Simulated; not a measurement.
# Co3NiGe4: further runs on a relaxed guess

Aim: for this structure of Co3NiGe4, compute bands, density of states and charges, tighten the relaxation, compute its phonons and repeat the electronic structure at other levels of theory.

Method: DFT PBE, scalar-relativistic, plane waves, PAW, unless a step names another level.

1 further run of the same task is left out (it didn't finish). Runs told in other sessions of the task aren't counted.

### 1 The starting structure

It takes space group R3 (No. 146, trigonal). Conventional cell: a = 6.577 Å, b = 6.577 Å, c = 8.078 Å, α = 90.00°, β = 90.00°, γ = 120.00°. Co (site symmetry 1) is surrounded by 7 Ge at 2.38 to 2.62 Å. Ni (site symmetry 3) is surrounded by 7 Ge at 2.42 to 2.62 Å. Ge (site symmetry 3) is surrounded by 6 Co at 2.42 to 2.61 Å and 1 Ni at 2.42 Å. Around Ge (site symmetry 1) lie 5 Co at 2.38 to 2.62 Å and 2 Ni at 2.42 to 2.62 Å.

As a file:

```
Co Ni Ge
1.0
     3.28848    1.89861    2.69271
    -3.28848    1.89861    2.69271
     0.00000   -3.79721    2.69271
Co Ni Ge
3 1 4
Direct
  0.86018 0.36607 0.13503
  0.13503 0.86018 0.36607
  0.36607 0.13503 0.86018
  0.63726 0.63726 0.63726
  0.33714 0.33714 0.33714
  0.16104 0.66013 0.84315
  0.84315 0.16104 0.66013
  0.66013 0.84315 0.16104
```

It is the end of an earlier relaxation with the same method, from a generated guess; it is a trial structure. At a tolerance of 0.05 Å it has space group R3 (No. 146); it has 12.61 Å³/atom, an uncorrected energy of -0.19 eV/atom over the elements.

### 2 Static run: bands, density of states and charges

File input.yaml:

```yaml
crystal:
  lattice:
    - [3.2884844546, 1.8986073851, 2.692707413]
    - [-3.2884844546, 1.8986073851, 2.692707413]
    - [0.0, -3.7972147702, 2.692707413]
  atoms:
    - { symbol: Co, position: [0.860179735, 0.3660705095, 0.1350305129] }
    - { symbol: Co, position: [0.1350305129, 0.860179735, 0.3660705095] }
    - { symbol: Co, position: [0.3660705095, 0.1350305129, 0.860179735] }
    - { symbol: Ni, position: [0.6372625992, 0.6372625992, 0.6372625992] }
    - { symbol: Ge, position: [0.3371375423, 0.3371375423, 0.3371375423] }
    - { symbol: Ge, position: [0.1610403409, 0.6601298879, 0.8431488724] }
    - { symbol: Ge, position: [0.8431488724, 0.1610403409, 0.6601298879] }
    - { symbol: Ge, position: [0.6601298879, 0.8431488724, 0.1610403409] }
basis:
  ecutwfc: 420
kpoints:
  mp_grid: { grid: [12, 12, 12] }
  band_path:
    path:
      - [[0.0, 0.0, 0.0], [0.5, 0.5, 0.5], [0.50189652, 0.49810348, 0.5]]
      - [[0.5, -0.49810348, 0.49810348], [0.5, 0.0, 0.0], [0.0, 0.0, 0.0], [0.49905174, -0.49905174, 0.0]]
      - [[0.50094826, 0.0, 0.49905174], [0.5, 0.0, 0.5], [0.0, 0.0, 0.0]]
    npoints: 14
hamiltonian:
  xc: pbe
scf:
  occupations: { method: gaussian, width: 0.1 }
  n_extra_bands: 20
output:
  forces: true
  stress: true
  eigenvalues: true
  populations: true
  dos: { projected: true, de: 0.02, nscf_kmesh: { grid: [15, 15, 15] } }
  bader: true
  write_density: true
  write_potential: true
  elf: true
  volumetric_format: npy
```

Run with:

```bash
> dft run input.yaml --threads 4 --pin off --max-ram 8192MiB --backend cpu --events-out ev --progress --plain --runs-dir out
```

What it wrote:

```text
Warning: RAYON_NUM_THREADS=4 ignored (pool sized by the plan → 4); use --threads N
scf.n_extra_bands = 20 over 63 filled bands (N_el = 125.0): the run solves 83 bands
Engine: dft, aarch64-unknown-linux-gnu
Pseudopotentials: kind: paw
Pseudopotential: Co, paw, valence charge 17, recommended cutoff 420 eV (normal), Co.paw
Pseudopotential: Ni, paw, valence charge 18, recommended cutoff 420 eV (normal), Ni.paw
Pseudopotential: Ge, paw, valence charge 14, recommended cutoff 420 eV (normal), Ge.paw
Functional definition: PBE
  parameter kappa = 0.804
  parameter beta = 0.06672455060314922
  exchange = pbe_x(kappa = kappa, mu = beta*pi^2/3)
  correlation = pbe_c(beta = beta)
Crystal: 8 atoms, lattice volume = 100.872 Å³
Basis set: ecut = 420 eV, 1935 PW (Γ), exchange–correlation on 64×64×64 points (8 copies of the dense FFT grid, shifted against one another)
Bands: 83, of which v1, the nominal top of the filled ones, is band 63 counted from 1 (62 counted from 0)
Symmetry: 3 space group operations
Space group: R3 (ITA 146), of the structure as read, at distance tolerance 4.7e-5 Å
k-points: 294 of 1728 (time reversal used)
Non-local potential: Co, projectors of the file, l = 0: 3, l = 1: 2, l = 2: 3, l = 3: 1
Non-local potential: Ni, projectors of the file, l = 0: 3, l = 1: 2, l = 2: 3, l = 3: 1
Non-local potential: Ge, projectors of the file, l = 0: 2, l = 1: 2, l = 2: 3, l = 3: 1
PAW form: soft (Blöchl's): semilocal exchange-correlation on the pseudo side does not see the compensation charge
PAW one-centre angular grid: Co, 590 points (default); XC on 64 Gauss nodes
PAW one-centre angular grid: Ni, 590 points (default); XC on 64 Gauss nodes
PAW one-centre angular grid: Ge, 590 points (default); XC on 64 Gauss nodes
Initial density: superposition of atomic densities (neutral atoms: chi_scale 0, normalization atom), corrected by the library's trained network
Initial wavefunctions: pseudopotential atomic-orbital guess
Functional: x = pbe(κ = 0.804, μ = 0.2195149727645171), c = pbe(β = 0.06672455060314922)
SCF iter   1: F=—  HF=-38399.632949 eV  |F-HF|=—  |Δ(HF+E_count)|=         —  Δρ=5.31e-3  dr2=1.25e-2  ethr=1.77e-3  ⟨swp⟩=5.0  Hψ=82052  notcnv=0  defer=1187
preconditioner: auto → Kerker (q_TF=auto, 2.828 Å⁻¹)  [metal: Δε(μ)=0.007 eV  Ē_g=18.960 eV  σ=0.100 eV  W_gap=0.04  n_scr=32 (ndim 8)  ℏωp=35.7 eV  f_vac=0.000  D(μ)=3.98/eV (n_scr^D=26)]
SCF iter   2: F=—  HF=-38399.632728 eV  |F-HF|=—  |Δ(HF+E_count)|=   2.21e-4  Δρ=2.41e-3  dr2=3.36e-3  ethr=1.00e-5  ⟨swp⟩=2.0  Hψ=43575  notcnv=0  defer=1458
SCF iter   3: F=—  HF=-38399.632963 eV  |F-HF|=—  |Δ(HF+E_count)|=   2.35e-4  Δρ=6.37e-4  dr2=4.86e-4  ethr=2.69e-6  ⟨swp⟩=1.0  Hψ=20834  notcnv=0  defer=1458
SCF iter   4: F=—  HF=-38399.632958 eV  |F-HF|=—  |Δ(HF+E_count)|=   4.96e-6  Δρ=1.34e-4  dr2=2.85e-5  ethr=3.89e-7  ⟨swp⟩=2.4  Hψ=36060  notcnv=0  defer=1458
SCF iter   5: F=—  HF=-38399.633190 eV  |F-HF|=—  |Δ(HF+E_count)|=   2.32e-4  Δρ=7.57e-5  dr2=6.47e-6  ethr=2.28e-8  ⟨swp⟩=2.1  Hψ=30345  notcnv=0  defer=1458
SCF iter   6: F=—  HF=-38399.633188 eV  |F-HF|=—  |Δ(HF+E_count)|=   1.82e-6  Δρ=2.23e-5  dr2=7.17e-7  ethr=5.17e-9  ⟨swp⟩=2.0  Hψ=31655  notcnv=0  defer=1458
SCF iter   7: F=—  HF=-38399.633188 eV  |F-HF|=—  |Δ(HF+E_count)|=   1.48e-7  Δρ=1.33e-5  dr2=1.74e-7  ethr=5.74e-10  ⟨swp⟩=2.0  Hψ=33504  notcnv=0  defer=1458
SCF iter   8: F=-38399.633188 eV  HF=-38399.633188 eV  |F-HF|=2.05e-8  |Δ(HF+E_count)|=   6.94e-9  Δρ=5.47e-6  dr2=2.63e-8  ethr=8.00e-11  ⟨swp⟩=11.8  Hψ=168051  notcnv=0
SCF 1 converged in 8 iterations: F = -38399.633188 eV  dr2 = 2.63e-8
NSCF: frozen V_eff on 101 k-points
NSCF: frozen V_eff on 568 k-points
SCF converged after 8 iterations
Free energy (F): -38399.633188 eV
Harris-Foulkes:  -38399.633188 eV  (|F-HF|=2.05e-8)
Internal energy: -38399.613171 eV  (E = F + TS)
E sigma→0 (E₀):  -38399.623179 eV
Entropy (-TS):   -0.020017 eV (-2.502 meV/atom)
Fermi energy:    17.068622 eV
--- Per-component energies (eV) ---
  E_band       = -1272.161292
  E_kinetic    = 2102.892137
  E_local      = -20420.222279  (includes V_loc(G=0)·N_el)
  E_nonlocal   = 3695.503246
  E_hartree    = 8806.430007
  E_xc         = -867.633232
  E_vxc        = -988.687807  (∫ρ·V_xc dr)
  E_paw        = -14272.728004  (= ΣΔE_a)
  E_vpaw       = -3274.492579  (= ΣTr[D̂ρ^β])
  E_aug_tail   = 0.001957  (compensation charges beyond the density's cutoff)
  E_ewald      = -17443.857004
  E_smearing   = -0.020017  (= −TS)
  E_closure    = 0.000000  (closes the sum)
  Σ components = -38399.633188   (vs F -38399.633188, Δ=0.00e0)
--- Forces (eV/Å), atoms counted from 1 ---
  atom   1  Co    -0.00014899    -0.00038450     0.00001177
  atom   2  Co     0.00040749     0.00006322     0.00001177
  atom   3  Co    -0.00025849     0.00032128     0.00001177
  atom   4  Ni    -0.00000000    -0.00000000    -0.00030670
  atom   5  Ge    -0.00000000    -0.00000000     0.00050972
  atom   6  Ge     0.00023901     0.00019943    -0.00009753
  atom   7  Ge    -0.00029222     0.00010728    -0.00009753
  atom   8  Ge     0.00005320    -0.00030670    -0.00009753
  max |Σ_I F_I| component: 5.43e-5 eV/Å
--- Stress (GPa, compression-positive) ---
       -0.000448      -0.000000       0.000000
        0.000000      -0.000448      -0.000000
        0.000000      -0.000000       0.010570
  P = ⅓ Tr σ = 0.0032 GPa (0.032 kbar)
--- Band table (eV; the first three rows and the last of 294) ---
  k-point 0: bands = ["-86.5013", "-77.7477", "-77.7435", "-77.7435", "-46.9574", "-46.9048", "-46.9048", "-41.1345", "-41.1345", "-41.1173", "-41.0645", "-41.0645", "-41.0522", "-41.0385", "-41.0235", "-41.0235", "-8.0272", "-8.0118", "-8.0118", "-7.9939", "-7.9695", "-7.9695", "-7.9560", "-7.9560", "-7.9523", "-7.9288", "-7.9283", "-7.9283", "-7.9038", "-7.9038", "-7.8955", "-7.8922", "-7.8922", "-7.8735", "-7.8668", "-7.8668", "3.2700", "8.3021", "8.3021", "8.3241", "11.6748", "11.7303", "11.7303", "13.3674", "13.4744", "13.4744", "13.9116", "14.0341", "14.0341", "14.3161", "14.3161", "14.4731", "14.8254", "14.8254", "14.9356", "15.7250", "15.7250", "15.9907", "16.1337", "16.1337", "16.5374", "16.5374", "16.7540", "18.1944", "18.5075", "18.5075", "19.3962", "19.3962", "20.0008", "20.0008", "20.1165", "21.2236", "22.6230", "22.7149", "22.7149", "25.1495", "25.3185", "25.4950", "25.4950", "26.6963", "26.6963", "26.7142", "26.9487"]
  k-point 1: bands = ["-86.5013", "-77.7477", "-77.7438", "-77.7433", "-46.9574", "-46.9048", "-46.9048", "-41.1355", "-41.1333", "-41.1175", "-41.0662", "-41.0627", "-41.0522", "-41.0386", "-41.0235", "-41.0234", "-8.0271", "-8.0130", "-8.0107", "-7.9929", "-7.9704", "-7.9684", "-7.9579", "-7.9557", "-7.9506", "-7.9324", "-7.9282", "-7.9247", "-7.9063", "-7.9045", "-7.8960", "-7.8938", "-7.8899", "-7.8748", "-7.8662", "-7.8649", "3.3170", "7.8357", "8.3413", "8.6903", "11.3859", "11.7434", "12.1243", "13.0413", "13.3172", "13.7500", "13.9360", "14.0244", "14.1156", "14.3072", "14.3349", "14.4830", "14.7730", "14.8509", "14.9629", "15.6658", "15.7769", "15.9796", "16.1242", "16.1422", "16.4800", "16.5765", "16.8037", "18.0528", "18.3136", "18.6283", "19.0977", "19.4614", "20.0901", "20.1285", "20.1859", "21.5113", "22.1422", "22.8887", "23.4388", "24.5188", "24.9526", "25.0623", "25.8368", "26.1977", "27.2180", "27.3152", "27.8073"]
  k-point 2: bands = ["-86.5013", "-77.7476", "-77.7441", "-77.7431", "-46.9574", "-46.9048", "-46.9048", "-41.1364", "-41.1320", "-41.1180", "-41.0677", "-41.0609", "-41.0523", "-41.0390", "-41.0236", "-41.0233", "-8.0269", "-8.0140", "-8.0094", "-7.9909", "-7.9721", "-7.9665", "-7.9606", "-7.9540", "-7.9482", "-7.9369", "-7.9271", "-7.9210", "-7.9112", "-7.9066", "-7.8988", "-7.8936", "-7.8885", "-7.8769", "-7.8642", "-7.8613", "3.4575", "7.2766", "8.4350", "8.9919", "11.1924", "11.8301", "12.5124", "12.6846", "13.0533", "13.7397", "14.0234", "14.1100", "14.2602", "14.3148", "14.3722", "14.5024", "14.7526", "14.8200", "15.0166", "15.6023", "15.7856", "15.9413", "16.1115", "16.1579", "16.4129", "16.5726", "17.0210", "17.8332", "18.1031", "18.5295", "18.6388", "19.6054", "20.2472", "20.3012", "20.4831", "21.8385", "22.1066", "23.3911", "23.8228", "24.0809", "24.3203", "24.9955", "25.0187", "27.0349", "28.1487", "28.3483", "28.3951"]
  k-point 293: bands = ["-86.5013", "-77.7450", "-77.7450", "-77.7446", "-46.9574", "-46.9048", "-46.9048", "-41.1324", "-41.1279", "-41.1279", "-41.0704", "-41.0532", "-41.0532", "-41.0443", "-41.0221", "-41.0221", "-8.0041", "-7.9973", "-7.9973", "-7.9945", "-7.9866", "-7.9866", "-7.9746", "-7.9746", "-7.9245", "-7.9245", "-7.9207", "-7.9174", "-7.9174", "-7.9137", "-7.8973", "-7.8973", "-7.8918", "-7.8734", "-7.8698", "-7.8698", "7.0351", "7.0471", "7.0471", "7.1113", "10.1648", "10.3137", "10.3409", "10.3409", "14.0578", "14.0578", "14.2276", "14.2276", "14.2428", "14.4451", "14.4451", "14.4734", "15.4166", "15.4166", "15.4758", "15.6894", "15.6894", "15.8128", "15.8128", "15.8887", "16.3446", "16.3446", "16.5933", "16.6605", "21.0231", "21.0724", "21.0724", "21.1020", "22.0606", "22.0606", "22.1129", "22.1129", "24.7933", "24.8979", "24.9620", "24.9620", "26.0447", "26.2364", "26.2364", "26.3690", "26.6410", "26.6410", "26.7217"]
--- Löwdin populations: 8 sites ---
  site symbol       q [e]
     0     Co     16.5841
     1     Co     16.5841
     2     Co     16.5841
     3     Ni     17.4569
     4     Ge     14.2541
     5     Ge     14.2558
     6     Ge     14.2558
     7     Ge     14.2558
  spilling = 0.006154 (of n_electrons = 125.000000)
--- Bader charges: 8 sites ---
  site symbol  charge [e]  shift [e]
     0     Co     -0.0987     0.0018
     1     Co     -0.0987     0.0018
     2     Co     -0.0987     0.0018
     3     Ni     -0.1150     0.0033
     4     Ge      0.0900     0.0015
     5     Ge      0.1071     0.0024
     6     Ge      0.1071     0.0024
     7     Ge      0.1071     0.0024
  estimated error of the sums over rays = 6.1e-4 e
```

It took 4.8 min on 4 threads of Arm Neoverse V2, shared host; peak memory 2.9 GiB.

By site:

| atom | Löwdin electrons | Bader charge (e) | Bader volume (Å³) |
| --- | --- | --- | --- |
| Co1 | 16.58 | -0.10 | 11.6 |
| Co2 | 16.58 | -0.10 | 11.6 |
| Co3 | 16.58 | -0.10 | 11.6 |
| Ni4 | 17.46 | -0.12 | 11.5 |
| Ge5 | 14.25 | +0.09 | 13.7 |
| Ge6 | 14.26 | +0.11 | 13.6 |
| Ge7 | 14.26 | +0.11 | 13.6 |
| Ge8 | 14.26 | +0.11 | 13.6 |

The Löwdin counts miss 0.77 of the 125 electrons, which the atomic orbitals do not span, so they are no charges.

From bands.tsv, the levels nearest the Fermi level at the path's corners, in eV from the Fermi level:

```
point  band 60  band 61  band 62  band 63  band 64  band 65  band 66  band 67
    Γ    -0.94    -0.53    -0.53    -0.32     1.13     1.44     1.44     2.33
    T    -1.18    -0.72    -0.72    -0.47    -0.41     3.96     4.00     4.00
   H2    -1.18    -0.72    -0.72    -0.47    -0.41     3.95     4.00     4.01
   H0    -1.18    -0.72    -0.72    -0.47    -0.41     3.95     4.00     4.01
    L    -0.93    -0.82    -0.74     0.45     0.47     0.53     0.61     3.06
    Γ    -0.94    -0.53    -0.53    -0.32     1.13     1.44     1.44     2.33
   S0    -1.08    -0.41    -0.39    -0.20     0.07     0.88     1.06     1.56
   S2    -1.08    -0.41    -0.39    -0.20     0.07     0.88     1.06     1.56
    F    -1.08    -0.41    -0.39    -0.20     0.07     0.88     1.06     1.56
    Γ    -0.94    -0.53    -0.53    -0.32     1.13     1.44     1.44     2.33
```

Counts of states by energy window (eV from the Fermi level), total and by projection:

```csv
from,to,total,Co 3d,Ni 3d,Ge 4s,Ge 4p
-8,-7,0.64,0.08,0.03,0.35,0.14
-7,-6,1.46,0.15,0.06,0.10,0.93
-6,-5,2.95,0.49,0.21,0.21,1.74
-5,-4,3.65,0.83,0.42,0.23,1.93
-4,-3,6.45,2.30,1.80,0.21,1.88
-3,-2,12.71,6.92,3.41,0.15,1.70
-2,-1,11.61,8.61,2.20,0.08,0.52
-1,0,6.07,4.64,0.73,0.13,0.46
0,1,4.23,2.29,0.37,0.51,0.92
1,2,3.59,1.24,0.23,0.57,1.28
2,3,3.30,0.71,0.14,0.37,1.56
3,4,3.40,0.47,0.10,0.23,1.77
4,5,3.38,0.31,0.06,0.15,1.88
5,6,2.68,0.16,0.03,0.07,1.31
```

A further 79 or so states lie below the table's range.

The maps below are laid out on this run's own conventional cell (a, b, c = 6.577, 6.577, 8.078 Å).

Density in a lattice plane of the grid's cell (edges 6.58 and 8.08 Å, at 0.000 of the third edge), which holds Co and Ni and Ge.

Ten even steps from '0' (0.13 e/Å³) to '9' (50.13 e/Å³):
```
00000000000000000000
00001410000000000000
00000100000000000000
00000000000011000000
00000000000010000000
10000000000000000000
94000000000000000004
52000000000000000002
00000000000000000000
00000000000000000000
00000000000001000000
10000000000000000000
93000000000000000003
41000000000000000001
00000000100000000000
00000000110000000000
00000000000000252000
00000000000000372000
00000000000000000000
00000000000000000000
```
Columns run along the first of these edges and rows up along the second, over one cell in 20 and 20 even steps from the bottom left corner. Atoms in the plane (fractional): Co at (0.74, 0.12), Ni at (0.00, 0.64), Ge at (0.00, 0.34).

ELF in the same plane.

Ten even steps from ' ' (0.01) to '@' (0.96):
```
..::----::..::----::::::::::::------::..
..::--::      --====::......::--==--::..
..::----..  ..--==--..::--::..::--==--::
::::------------==::..==##**::..------::
....::------------::..--++==::..::::....
----::::----::::--::............::....--
##++::::--------------::....::::::..::++
++==::::==----::--====--::::::::::..::==
::::..--==--::::--====::........::::..::
::::----==------====--::----::..::::::::
======----------====..::==++--..::======
..::----::::::------::..::--::..--==--::
    ::--::..::----====::......::====::  
    ::----::--------====--::::--====--  
----====------..  ..--====::....::====--
======----==--..  ..--==--..::--::::--==
----::::--====--::--====::--##@@##::..--
::::::::----==------==--::--%%@@%%::..::
::::----====--::::::::::....--==--....::
..::--====----::::....::::........::::::
```
Columns run along the first of these edges and rows up along the second, over one cell in 20 and 20 even steps from the bottom left corner. Atoms in the plane (fractional): Co at (0.74, 0.12), Ni at (0.00, 0.64), Ge at (0.00, 0.34).

Both are smooth fields of the valence electrons: close to the nuclei they are not physical.

Maxima of ELF outside the ion cores: 0.49 beside Ge, off the lines to its neighbours, 1.2 Å from Ge; 0.47 on the Ge–Co line, 1.2 Å from Ge.

[end of part 1 of 4]
